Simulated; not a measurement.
# I⁴⁺ in [Kr] 4d10 5s2 5p1: an all-electron calculation

What are the levels of the iodine ion I4+, how large are its shells, and how does its energy divide?

Method: scalar-relativistic Kohn-Sham, PBE, spin-polarised, spherical densities, finite nucleus; open shells are filled with parallel spins first. Code: a radial shooting solver on a logarithmic mesh, Libxc functionals.

## (1) The system

* element: iodine (Z = 53)
* charge: +4
* electrons: 49
* configuration: [Kr] 4d10 5s2 5p1
* nuclear rms radius: 4.75 fm

Outer shells as boxes (Hund's rule):

I⁴⁺
```
[Kr] core
4d [↑↓][↑↓][↑↓][↑↓][↑↓]
5s [↑↓]
5p [↑ ][  ][  ]
```

## (2) Self-consistent calculation

The run's settings:

```text
Z 53
configuration [Kr] 4d10 5s2 5p1
relativity scalar-relativistic
functional pbe,pbe
spin polarised
nucleus finite rms 4.75 fm
c 137.035999084
```

What does the calculation give?

The runs gave:

| quantity | value |
| --- | --- |
| total energy | -7112.50896 hartree |
| exchange-correlation share of it | 2.53 % |
| −T/E | 1.0496 |
| highest occupied level | 5p up, -45.203 eV |
| most extended occupied level | 5p up, <r> = 2.03 bohr |
| radius at density 0.001 e/bohr³ | 3.39 bohr |
| maxima of the radial density | 4 |
| ionisation energy, NIST | 51.52 (exp.) eV |

**Reading.** The radial density shows 4 maxima for 5 occupied principal shells; where shells overlap, one shows as a shoulder or not at all. −T/E is 1.050: with relativity the kinetic term as defined here no longer equals −E. The top level binds by 45.203 eV, 88 % of the NIST ionisation energy of 51.52 eV; the potential of a semilocal functional falls off too fast, so its top eigenvalue is too shallow. Open shells are spherical and high-spin; term and fine-structure splittings are not resolved. Spin-orbit splitting is averaged out at the scalar-relativistic level.

**Sources of the measured values.**

From NIST: ionisation energy of I⁴⁺ 51.52 ± 0.04 eV.

Timing: the run behind this needed 0.19 s (wall time) on one thread (processor not recorded).
